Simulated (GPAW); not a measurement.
**Zr3S2: relaxation of cell and atoms with PBEsol+D4**

The system is Zr3S2.

```
Zr S
1.0
     2.90254    1.67578    3.48777
    -2.90254    1.67578    3.48777
     0.00000   -3.35156    3.48777
Zr S
3 2
Direct
  0.83873 0.50000 0.16127
  0.50000 0.16127 0.83873
  0.16127 0.83873 0.50000
  0.66502 0.66502 0.66502
  0.33498 0.33498 0.33498
```

The cell comes from a database or a generator and needn't be the stable form of this composition.

```
Program             : GPAW 26.7.0
Task                : relaxation of cell and atoms
Functional          : PBEsol
Dispersion          : D4
Potentials or basis : PAW data sets generated in the run's folder for this functional
Cutoff              : 600 eV
Basis               : pw
k mesh              : 4 × 4 × 4
Occupations         : fermi-dirac, width 0.05 eV
Spin                : no spin polarisation
Maxiter             : 150
Optimizer           : BFGS
Fmax                : 0.02 eV/Å
Max steps           : 60
Convergence         : density=1e-05 forces=0.0001
```

```json
{
  "Relaxed volume": "19.22 Å³/atom",
  "Relaxed cell": "a = 4.748 Å, b = 4.748 Å, c = 4.748 Å, α = 73.61°, β = 73.61°, γ = 73.61°",
  "Space group after relaxing (to 0.05 Å)": "R32 (No. 155)",
  "Energy gained by relaxing": "24.4 meV/atom",
  "Ionic steps": "11",
  "Pressure after relaxing": "0.0 GPa",
  "Largest force after relaxing": "0.010 eV/Å",
  "Band gap on the k mesh": "none (metal or under the smearing width)",
  "Dispersion energy per atom": "-0.171 eV"
}
```

Forces in eV/Å, atoms in the order of the input:
```
Zr  -0.002 -0.003  0.000
Zr  -0.002  0.003  0.000
Zr   0.003  0.000  0.000
S    0.000  0.000  0.010
S    0.000  0.000 -0.010
```

Stress tensor (GPa, compression positive):
```
-0.05  0.00  0.00
 0.00 -0.05  0.00
 0.00  0.00  0.15
```

The path:
| step | energy change (eV) | largest force (eV/Å) | pressure (GPa) | volume (Å³) |
| --- | --- | --- | --- | --- |
| 1 | 0.0000 | 0.1270 | -6.83 | 101.79 |
| 2 | -0.0301 | 0.0874 | -6.01 | 101.03 |
| 3 | -0.1172 | 0.1821 | 0.28 | 96.11 |
| 4 | -0.1190 | 0.1280 | -0.15 | 96.38 |
| 5 | -0.1203 | 0.0582 | -0.28 | 96.42 |
| 6 | -0.1208 | 0.0593 | -0.15 | 96.29 |
| 7 | -0.1210 | 0.0633 | -0.03 | 96.18 |
| 8 | -0.1213 | 0.0509 | 0.11 | 96.05 |
| 9 | -0.1215 | 0.0229 | 0.16 | 95.99 |
| 10 | -0.1217 | 0.0067 | 0.09 | 96.03 |
| 11 | -0.1218 | 0.0100 | 0.02 | 96.08 |

Final structure:
```
Zr S
1.0
     2.84423    1.64211    3.42851
    -2.84423    1.64211    3.42851
     0.00000   -3.28423    3.42851
Zr S
3 2
Direct
  0.83962 0.50000 0.16038
  0.50000 0.16038 0.83962
  0.16038 0.83962 0.50000
  0.66444 0.66444 0.66444
  0.33556 0.33556 0.33556
```

Levels at points of the mesh, in eV from the Fermi level:
```csv
k point,band 21,band 22,band 23,band 24,band 25,band 26,band 27,band 28
"(0.00, 0.00, 0.00)",-2.65,-1.95,0.16,0.16,0.75,0.75,2.17,2.97
"(0.50, 0.00, 0.00)",-1.22,-1.15,-0.90,-0.67,-0.06,1.05,1.89,1.95
"(0.50, 0.50, 0.00)",-1.99,-1.27,-0.82,-0.26,-0.04,0.98,2.04,2.15
"(0.50, 0.50, 0.50)",-0.77,-0.37,-0.16,-0.16,0.36,0.36,1.17,1.17
```

It took 3.2 min on 1 thread of Intel(R) Xeon(R) 6975P-C (Granite Rapids), with other jobs on the host, peak memory 0.27 GiB.

Caveat: the real-space grid changes only in steps as the cell moves; pairwise dispersion overbinds metals, which lowers pressure and volume.
